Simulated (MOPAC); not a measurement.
**C5H14N2 (SMILES CN(C)CN(C)C): AM1**

Aim: the adiabatic ionisation energy of C5H14N2 at AM1, from 2 runs. 

The calculation is run with MOPAC 23.2.5.

13 further runs of the same task are left out: 1 that didn't finish, 12 set aside as unsound or not needed.

**What was measured.**

From CRC Handbook of Chemistry and Physics, for the gas at 298.15 K: heat of formation -4.3 kcal/mol.

How close the calculation comes is told below.

**1. Starting point**

C5H14N2 has 21 atoms, charge 0, and is taken as a singlet. As SMILES, `CN(C)CN(C)C`. All atoms were displaced at random from a relaxed shape. The run starts from this shape.

Some bond lengths: C1–N2 1.422 Å, N2–C3 1.456 Å, N2–C4 1.458 Å, C4–N5 1.426 Å, N5–C6 1.457 Å, N5–C7 1.479 Å, C1–H8 1.104 Å, C1–H9 1.079 Å, C1–H10 1.124 Å, C3–H11 1.098 Å, C3–H12 1.095 Å, C3–H13 1.117 Å, C4–H14 1.111 Å, C4–H15 1.111 Å, C6–H16 1.102 Å, C6–H17 1.081 Å. Some angles: C1–N2–C3 111.6°, C1–N2–C4 112.4°, C3–N2–C4 111.4°, N2–C4–N5 109.3°, C4–N5–C6 113.0°, C4–N5–C7 112.2°, C6–N5–C7 110.9°, N2–C1–H8 108.6°, N2–C1–H9 110.7°, N2–C1–H10 112.3°.

**2. A geometry optimisation at AM1**

Contents of job.mop:

```
SINGLET GNORM=0.05 CYCLES=300 DISP GRADIENTS BONDS AM1 AUX(PRECISION=6) T=10M THREADS=1
bis(dimethylamino)methane
CN(C)CN(C)C
C      1.209613    -1.583492    -0.266499
N     -0.000656    -0.974019    -0.698492
C     -0.971460    -1.965633    -1.138477
C     -0.567034    -0.087939     0.311393
N      0.318736     1.008211     0.527805
C      0.469079     1.859040    -0.645078
C     -0.059537     1.806920     1.713439
H      1.887903    -0.795695     0.105075
H      1.681280    -2.112637    -1.080502
H      1.044715    -2.314438     0.571072
H     -1.299513    -2.628271    -0.326678
H     -0.525139    -2.565757    -1.938778
H     -1.880870    -1.448801    -1.530761
H     -0.728483    -0.618799     1.273588
H     -1.564787     0.246178    -0.046502
H     -0.477154     2.365520    -0.896435
H      1.253317     2.586655    -0.486412
H      0.694126     1.224081    -1.490467
H     -1.062842     2.248764     1.583707
H     -0.079189     1.155210     2.577724
H      0.679776     2.586853     1.836110
```

Started as:

```sh
$ mopac job.mop
```

job.out:

```text
MOPAC v23.2.5
AM1 CALCULATION RESULTS
[...]
 *  GNORM      - EXIT WHEN GRADIENT NORM DROPS BELOW 0.050
[...]
           Empirical Formula: C5 H14 N2  =    21 atoms
      MOLECULAR POINT GROUP   :   C1
[...]
 CYCLE:     1 TIME:   0.000 TIME LEFT: 10.00M  GRAD.:   154.334 HEAT:  22.13281
[...]
 CYCLE:   118 TIME:   0.000 TIME LEFT: 10.00M  GRAD.:     0.044 HEAT:  11.81479
[...]
     SCF FIELD WAS ACHIEVED
[...]
                              SUM =         11.81480 KCAL/MOL = FINAL HEAT OF FORMATION
          TOTAL ENERGY            =      -1246.41583 EV
          ELECTRONIC ENERGY       =      -5944.37871 EV
          CORE-CORE REPULSION     =       4697.96287 EV
          COSMO AREA              =        161.25 SQUARE ANGSTROMS
          COSMO VOLUME            =        158.22 CUBIC ANGSTROMS
          GRADIENT NORM           =          0.04393          =       0.00959 PER ATOM
          IONIZATION POTENTIAL    =          9.060392 EV
          HOMO LUMO ENERGIES (EV) =         -9.060  2.698
          NO. OF FILLED LEVELS    =         22
          MOLECULAR WEIGHT        =        102.1790         POINT GROUP:  C2
[...]
                             CARTESIAN COORDINATES
   1    C        1.247583601    -1.589798429    -0.416491113
   2    N       -0.043630336    -1.020973181    -0.728263146
   3    C       -1.038646576    -2.024705960    -1.036174005
   4    C       -0.540311782    -0.089050510     0.294843966
   5    N        0.323767190     1.065805321     0.581495188
   6    C        0.603448850     1.882734059    -0.577197561
   7    C       -0.194916835     1.830675102     1.694494713
   8    H        2.004528918    -0.766906292    -0.335340015
   9    H        1.552918378    -2.275326902    -1.250511566
  10    H        1.251575518    -2.174776429     0.544319175
  11    H       -1.295029864    -2.682898035    -0.160555924
  12    H       -0.648952804    -2.671935745    -1.864984028
  13    H       -1.976187745    -1.519718405    -1.387791171
[...]
              NET ATOMIC CHARGES AND DIPOLE CONTRIBUTIONS
  ATOM NO.   TYPE          CHARGE      No. of ELECS.   s-Pop       p-Pop
    1          C          -0.118037        4.1180     1.23202     2.88602
    2          N          -0.265932        5.2659     1.59068     3.67525
    3          C          -0.118219        4.1182     1.23222     2.88600
    4          C           0.017732        3.9823     1.23811     2.74415
    5          N          -0.265572        5.2656     1.59119     3.67438
    6          C          -0.118060        4.1181     1.23201     2.88606
    7          C          -0.118497        4.1185     1.23230     2.88620
    8          H           0.099343        0.9007     0.90066
    9          H           0.075677        0.9243     0.92432
   10          H           0.044355        0.9556     0.95564
   11          H           0.043987        0.9560     0.95601
   12          H           0.086056        0.9139     0.91394
[...]
 DIPOLE           X         Y         Z       TOTAL
 POINT-CHG.    -0.161    -0.027     0.085     0.184
 HYBRID        -0.854    -0.140     0.454     0.977
 SUM           -1.015    -0.167     0.539     1.161
[...]
 * JOB ENDED NORMALLY *
[...]
```

Wall time 0.28 s (1 thread of Intel Xeon 6975P-C (Granite Rapids), shared host).

Steps, from the record of the run:

| step | energy from the first frame kept (eV) | largest force (eV/Å) |
| --- | --- | --- |
| 0 | 0.0000 | 3.5919 |
| 5 | -0.3684 | 0.3163 |
| 10 | -0.4092 | 0.4570 |
| 15 | -0.4229 | 0.2429 |
| 20 | -0.4291 | 0.1153 |
| 25 | -0.4332 | 0.0802 |
| 30 | -0.4364 | 0.0480 |
| 35 | -0.4378 | 0.0419 |
| 40 | -0.4401 | 0.0367 |
| 45 | -0.4426 | 0.0312 |
| 50 | -0.4430 | 0.0165 |
| 55 | -0.4436 | 0.0246 |
| 60 | -0.4452 | 0.0288 |
| 65 | -0.4459 | 0.0184 |
| 70 | -0.4464 | 0.0098 |
| 75 | -0.4467 | 0.0086 |
| 80 | -0.4473 | 0.0153 |
| 85 | -0.4473 | 0.0240 |
| 90 | -0.4474 | 0.0016 |
| 95 | -0.4474 | 0.0015 |
| 100 | -0.4474 | 0.0014 |
| 105 | -0.4474 | 0.0210 |
| 110 | -0.4474 | 0.0088 |
| 115 | -0.4474 | 0.0013 |
| 117 | -0.4474 | 0.0009 |

After the run. Some bond lengths: C1–N2 1.445 Å, N2–C3 1.446 Å, N2–C4 1.470 Å, C4–N5 1.471 Å, N5–C6 1.445 Å, N5–C7 1.447 Å, C1–H8 1.121 Å, C1–H9 1.122 Å, C1–H10 1.125 Å, C3–H11 1.125 Å, C3–H12 1.121 Å, C3–H13 1.121 Å, C4–H14 1.136 Å, C4–H15 1.136 Å, C6–H16 1.125 Å, C6–H17 1.122 Å. Some angles: C1–N2–C3 112.8°, C1–N2–C4 113.7°, C3–N2–C4 110.8°, N2–C4–N5 115.8°, C4–N5–C6 113.7°, C4–N5–C7 110.8°, C6–N5–C7 112.8°, N2–C1–H8 109.3°, N2–C1–H9 108.9°, N2–C1–H10 113.1°.

**3. The doublet cation: a structure relaxation at AM1**

Contents of calc.mop:

```
CYCLES=300 DOUBLET GNORM=0.05 DISP UHF CHARGE=1 AM1 AUX(PRECISION=9) THREADS=1
C5H14N2 optimise

C      1.247584 +1    -1.589798 +1    -0.416491 +1
N     -0.043630 +1    -1.020973 +1    -0.728263 +1
C     -1.038647 +1    -2.024706 +1    -1.036174 +1
C     -0.540312 +1    -0.089051 +1     0.294844 +1
N      0.323767 +1     1.065805 +1     0.581495 +1
C      0.603449 +1     1.882734 +1    -0.577198 +1
C     -0.194917 +1     1.830675 +1     1.694495 +1
H      2.004529 +1    -0.766906 +1    -0.335340 +1
H      1.552918 +1    -2.275327 +1    -1.250512 +1
H      1.251576 +1    -2.174776 +1     0.544319 +1
H     -1.295030 +1    -2.682898 +1    -0.160556 +1
H     -0.648953 +1    -2.671936 +1    -1.864984 +1
H     -1.976188 +1    -1.519718 +1    -1.387791 +1
H     -0.684409 +1    -0.631390 +1     1.282203 +1
H     -1.559265 +1     0.263073 +1    -0.062331 +1
H     -0.323568 +1     2.309766 +1    -1.049992 +1
H      1.269135 +1     2.732224 +1    -0.270457 +1
H      1.141729 +1     1.266084 +1    -1.343095 +1
H     -1.207006 +1     2.279608 +1     1.494848 +1
H     -0.272079 +1     1.166117 +1     2.594542 +1
H      0.523294 +1     2.661013 +1     1.923544 +1
```

Started as:

```sh
$ mopac calc.mop
```

calc.out, cut to the lines that bear on the results:

```text
MOPAC v23.2.5
AM1 CALCULATION RESULTS
[...]
 *  GNORM      - EXIT WHEN GRADIENT NORM DROPS BELOW 0.050
[...]
           Empirical Formula: C5 H14 N2  =    21 atoms
      MOLECULAR POINT GROUP   :   C2
[...]
 CYCLE:     1 TIME:   0.008 TIME LEFT:  2.00D  GRAD.:   121.094 HEAT:  203.0633
[...]
 CYCLE:   144 TIME:   0.008 TIME LEFT:  2.00D  GRAD.:     0.049 HEAT:  184.6908
[...]
     SCF FIELD WAS ACHIEVED
[...]
                              SUM =        184.69083 KCAL/MOL = FINAL HEAT OF FORMATION
          TOTAL ENERGY            =      -1238.91922 EV
          ELECTRONIC ENERGY       =      -5924.32759 EV
          CORE-CORE REPULSION     =       4685.40837 EV
          COSMO AREA              =        162.59 SQUARE ANGSTROMS
          COSMO VOLUME            =        160.11 CUBIC ANGSTROMS
          GRADIENT NORM           =          0.04861          =       0.01061 PER ATOM
          IONIZATION POTENTIAL    =         13.599694 EV
          ALPHA SOMO LUMO (EV)    =        -13.600 -4.210
          BETA  SOMO LUMO (EV)    =        -13.622 -6.211
          NO. OF ALPHA ELECTRONS  =         22
          NO. OF BETA  ELECTRONS  =         21
          MOLECULAR WEIGHT        =        102.1790         POINT GROUP:  C1
[...]
                             CARTESIAN COORDINATES
[...]
              NET ATOMIC CHARGES AND DIPOLE CONTRIBUTIONS
  ATOM NO.   TYPE          CHARGE      No. of ELECS.   s-Pop       p-Pop
    1          C          -0.178794        4.1788     1.24651     2.93229
    2          N           0.018237        4.9818     1.53365     3.44811
    3          C          -0.185469        4.1855     1.24802     2.93745
    4          C           0.018050        3.9820     1.24593     2.73602
    5          N          -0.328752        5.3288     1.52162     3.80714
    6          C          -0.106275        4.1063     1.23391     2.87236
    7          C          -0.106820        4.1068     1.23391     2.87291
    8          H           0.173393        0.8266     0.82661
    9          H           0.142498        0.8575     0.85750
   10          H           0.171768        0.8282     0.82823
   11          H           0.165712        0.8343     0.83429
   12          H           0.166810        0.8332     0.83319
[...]
                    (S**2)  =    0.763663
[...]
 * JOB ENDED NORMALLY *
[...]
```

Wall time 0.48 s (1 thread of Intel Xeon 6975P-C (Granite Rapids), shared host).

Step by step:

| step | energy from the first frame kept (eV) | largest force (eV/Å) |
| --- | --- | --- |
| 0 | 0.0000 | 4.1853 |
| 6 | -0.4596 | 1.0516 |
| 12 | -0.5436 | 0.8949 |
| 18 | -0.6005 | 0.3033 |
| 24 | -0.6280 | 0.1432 |
| 30 | -0.6457 | 0.2142 |
| 36 | -0.6892 | 0.2104 |
| 42 | -0.7216 | 0.1575 |
| 48 | -0.7699 | 0.1466 |
| 54 | -0.7858 | 0.1268 |
| 60 | -0.7900 | 0.0339 |
| 66 | -0.7919 | 0.0193 |
| 72 | -0.7925 | 0.0137 |
| 78 | -0.7946 | 0.0236 |
| 84 | -0.7962 | 0.0173 |
| 90 | -0.7963 | 0.0057 |
| 96 | -0.7963 | 0.0039 |
| 102 | -0.7963 | 0.0078 |
| 108 | -0.7965 | 0.0047 |
| 114 | -0.7966 | 0.0052 |
| 120 | -0.7966 | 0.0037 |
| 126 | -0.7966 | 0.0093 |
| 132 | -0.7967 | 0.0065 |
| 138 | -0.7967 | 0.0037 |
| 143 | -0.7967 | 0.0010 |

After the run. Some bond lengths: C1–N2 1.424 Å, N2–C3 1.429 Å, N2–C4 1.484 Å, C4–N5 1.428 Å, N5–C6 1.443 Å, N5–C7 1.443 Å, C1–H8 1.131 Å, C1–H9 1.124 Å, C1–H10 1.131 Å, C3–H11 1.129 Å, C3–H12 1.130 Å, C3–H13 1.124 Å, C4–H14 1.139 Å, C4–H15 1.139 Å, C6–H16 1.124 Å, C6–H17 1.123 Å. Some angles: C1–N2–C3 119.6°, C1–N2–C4 122.6°, C3–N2–C4 117.8°, N2–C4–N5 114.4°, C4–N5–C6 116.1°, C4–N5–C7 116.1°, C6–N5–C7 116.5°, N2–C1–H8 109.4°, N2–C1–H9 111.4°, N2–C1–H10 109.4°.

**4. Outcome**

Level: AM1.

| quantity | value |
| --- | --- |
| run 1, AM1: total energy at the end | -45.80494 Eh |
| run 1, AM1: dipole moment | 1.16 D |
| run 1, AM1: HOMO energy | -9.06 eV |
| run 1, AM1: LUMO energy | 2.70 eV |
| run 1, AM1: HOMO–LUMO gap | 11.76 eV |
| run 1, AM1: heat of formation | 11.8 kcal/mol |
| doublet cation: total energy at the end | -45.52944 Eh |
| doublet cation: HOMO energy (over α and β) | -13.60 eV |
| doublet cation: LUMO energy (over α and β) | -6.21 eV |
| doublet cation: heat of formation | 184.7 kcal/mol |
| doublet cation: ⟨S²⟩ | 0.764 |
| adiabatic ionisation energy (to the doublet cation, no zero-point term) | 7.497 eV |

What this shows: The adiabatic ionisation energy (to the doublet cation, no zero-point term) is 7.50 eV (723 kJ/mol). The optimisation (run 1, AM1) took 117 steps and changed the energy by -0.447 eV. The measured heat of formation at 298 K is -4.3 kcal/mol (CRC Handbook of Chemistry and Physics); the method is off by +16.2 kcal/mol. The optimisation (doublet cation) took 143 steps and changed the energy by -0.797 eV.
